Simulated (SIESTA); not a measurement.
Al2Pd: equation of state with PBEsol

Crystal: Al2Pd.

```
Pd Al
1.0
     0.00000    2.94954    2.94954
     2.94954    0.00000    2.94954
     2.94954    2.94954    0.00000
Pd Al
1 2
Direct
  0.00000 0.00000 0.00000
  0.75000 0.75000 0.75000
  0.25000 0.25000 0.25000
```

The cell comes from a database or a generator and needn't be the stable form of this composition.

```
Program             : SIESTA 5.4.2
Task                : equation of state
Functional          : PBEsol
Potentials or basis : PseudoDojo 0.4 standard (PBEsol files)
Basis               : DZP (energy shift 0.003 Ry; two zetas on semicore shells)
Grid cutoff         : 800 Ry
Energy shift        : 0.003 Ry
k mesh              : 8 × 8 × 8
Occupations         : fermi-dirac, width 0.05 eV
Spin                : no spin polarisation
```

* Equilibrium volume: 17.16 Å³/atom
* Bulk modulus: 118 GPa
* Pressure derivative of the bulk modulus: 4.6

Energy against volume, from the lowest point:
```
volume (Å³/atom)  energy (meV/atom)
          16.080              27.84
          16.423              12.43
          16.765               3.33
          17.107               0.00
          17.449               1.73
          17.791               8.04
          18.133              18.41
```

All runs of the series together: 23 min on 1 thread of AMD EPYC 7R43 64-Core Processor (Zen 3), on a shared host.

Caveat: the basis of atomic orbitals isn't converged, which shifts pressures, moduli and gaps.
